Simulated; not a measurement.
Molecular dynamics of H3ClO

Input:

```yaml
accuracy: low
crystal:
  lattice:
    - [-4.1946138416, -2.756614692, 3.3192514856]
    - [4.7774331694, -3.022569813, 3.9085708396]
    - [0.0610857672, 5.5938320636, 3.4669989851]
  atoms:
    - { symbol: H, position: [0.27829146, 0.51118266, 0.48056819] }
    - { symbol: H, position: [0.50226538, 0.39800889, 0.53377412] }
    - { symbol: H, position: [0.45623423, 0.52799873, 0.33585096] }
    - { symbol: Cl, position: [0.00464058, 0.04185611, 0.0081747] }
    - { symbol: O, position: [0.44312756, 0.52743046, 0.49313146] }
    - { symbol: H, position: [0.78866353, 1.01375596, 0.45865403] }
    - { symbol: H, position: [0.96717118, 0.81516522, 0.44302621] }
    - { symbol: H, position: [0.96169316, 0.99222007, 0.27061237] }
    - { symbol: Cl, position: [0.48288813, 0.51513831, 0.01342925] }
    - { symbol: O, position: [0.95199701, 0.96281012, 0.41763889] }
    - { symbol: H, position: [0.80295129, 0.47335662, 0.99609417] }
    - { symbol: H, position: [1.01560997, 0.31776638, 0.96872422] }
    - { symbol: H, position: [0.96998376, 0.50075002, 0.79723626] }
    - { symbol: Cl, position: [0.53188785, 0.11112179, 0.55305344] }
    - { symbol: O, position: [0.96590495, 0.46122405, 0.95107459] }
    - { symbol: H, position: [0.29730927, 0.9880268, 0.97420543] }
    - { symbol: H, position: [0.48663528, 0.8003502, 0.98185735] }
    - { symbol: H, position: [0.53060903, 0.99551525, 0.81357191] }
    - { symbol: Cl, position: [-0.0495298, 0.48829985, 0.51797628] }
    - { symbol: O, position: [0.45955532, 0.93958474, 0.93190401] }
basis:
  ecutwfc: 420.0
kpoints:
  mp_grid: { grid: [2, 2, 2] }
hamiltonian:
  xc: pbe
scf:
  occupations: { method: fermi_dirac, width: 0.05 }
  lower_state_search: "off"
md:
  timestep: 0.5
  n_steps: 400
  ensemble: nvt_langevin
  temperature: 1120.0
  initial_velocities: maxwell_boltzmann
  seed: 856168
  friction: 0.005
```

Run as:

```bash
$ dft run input.yaml --threads 1 --pin off --max-ram 3072MiB --backend cpu --events-out ev --progress --plain --runs-dir out
```

It goes on from the last frame of an earlier run, with new velocities.

Output, in part (step lines):

```
md step     0: t =     0.00 fs  T =  1064.0 K  F+E_penalty+E_count = -6785.01313183 eV  E_kin = 2.750653 eV  (8 SCF iters)
md step     1: t =     0.50 fs  T =  1036.6 K  F+E_penalty+E_count = -6784.98432643 eV  E_kin = 2.679838 eV  (8 SCF iters)
md step     2: t =     1.00 fs  T =  1000.5 K  F+E_penalty+E_count = -6784.90117596 eV  E_kin = 2.586569 eV  (8 SCF iters)
md step     3: t =     1.50 fs  T =   957.6 K  F+E_penalty+E_count = -6784.77617819 eV  E_kin = 2.475669 eV  (8 SCF iters)
md step     4: t =     2.00 fs  T =   894.1 K  F+E_penalty+E_count = -6784.63497040 eV  E_kin = 2.311325 eV  (8 SCF iters)
md step     5: t =     2.50 fs  T =   853.3 K  F+E_penalty+E_count = -6784.51318637 eV  E_kin = 2.205925 eV  (6 SCF iters)
md step     6: t =     3.00 fs  T =   856.6 K  F+E_penalty+E_count = -6784.44770729 eV  E_kin = 2.214574 eV  (6 SCF iters)
md step     7: t =     3.50 fs  T =   855.3 K  F+E_penalty+E_count = -6784.43807543 eV  E_kin = 2.211190 eV  (5 SCF iters)
[... lines left out ...]
md step   399: t =   199.50 fs  T =   907.0 K  F+E_penalty+E_count = -6783.80613420 eV  E_kin = 2.344874 eV  (5 SCF iters)
md step   400: t =   200.00 fs  T =   889.6 K  F+E_penalty+E_count = -6783.72481794 eV  E_kin = 2.299920 eV  (8 SCF iters)
```

The steps, from the saved trajectory:

| time (fs) | T (K) | potential energy less start (eV) |
| --- | --- | --- |
| 0.0 | 1064 | 0.000 |
| 6.5 | 782 | 0.775 |
| 13.0 | 778 | 0.731 |
| 19.5 | 810 | 0.815 |
| 26.0 | 682 | 1.190 |
| 32.5 | 712 | 0.984 |
| 39.0 | 698 | 0.963 |
| 45.5 | 821 | 0.768 |
| 52.0 | 803 | 0.769 |
| 58.5 | 684 | 0.969 |
| 65.0 | 794 | 0.758 |
| 71.5 | 805 | 0.692 |
| 78.0 | 648 | 1.095 |
| 84.5 | 568 | 1.229 |
| 91.0 | 459 | 1.434 |
| 97.5 | 659 | 1.124 |
| 104.0 | 587 | 1.313 |
| 110.5 | 631 | 1.172 |
| 117.0 | 649 | 1.223 |
| 123.5 | 588 | 1.278 |
| 130.0 | 634 | 1.289 |
| 136.5 | 635 | 1.163 |
| 143.0 | 706 | 1.000 |
| 149.5 | 692 | 1.108 |
| 156.0 | 814 | 0.817 |
| 162.5 | 646 | 1.310 |
| 169.0 | 792 | 1.241 |
| 175.5 | 920 | 1.108 |
| 182.0 | 852 | 1.526 |
| 188.5 | 819 | 1.546 |
| 195.0 | 795 | 1.537 |

All steps were run. The mean temperature of the second half is 35 % below the set value. A run of 0.2 ps of so small a system gives no equilibrium averages. Limits of this set-up: coarse k mesh, low accuracy level.

Mean squared displacements from the first frame to the last, about the centre of mass: H 1.48 Å², Cl 0.13 Å², O 0.93 Å².

Last frame:

```xyz
20
Lattice="-4.1946 -2.7566 3.3193 4.7774 -3.0226 3.9086 0.0611 5.5938 3.4670" Properties=species:S:1:pos:R:3
H 0.964 0.217 4.004
H -0.795 0.304 4.452
H 0.161 -1.216 4.608
Cl -0.361 0.018 0.111
O 0.115 -0.252 4.588
H 1.422 -2.411 7.698
H -0.293 -2.370 7.865
H 0.224 -3.907 7.663
Cl 0.330 -2.722 3.298
O 0.447 -2.948 7.879
H -1.150 1.477 7.005
H -2.880 2.079 7.317
H -2.393 0.336 7.165
Cl -1.940 1.582 3.736
O -2.061 1.319 7.280
H 3.610 2.099 9.268
H 3.901 0.562 10.171
H 2.921 0.483 8.891
Cl 1.871 1.219 3.148
O 3.097 1.195 9.625
```

Run time: 19 min on 1 thread of Intel(R) Xeon(R) Platinum 8375C CPU @ 2.90GHz (Ice Lake) (shared host), peak memory 0.58 GiB.
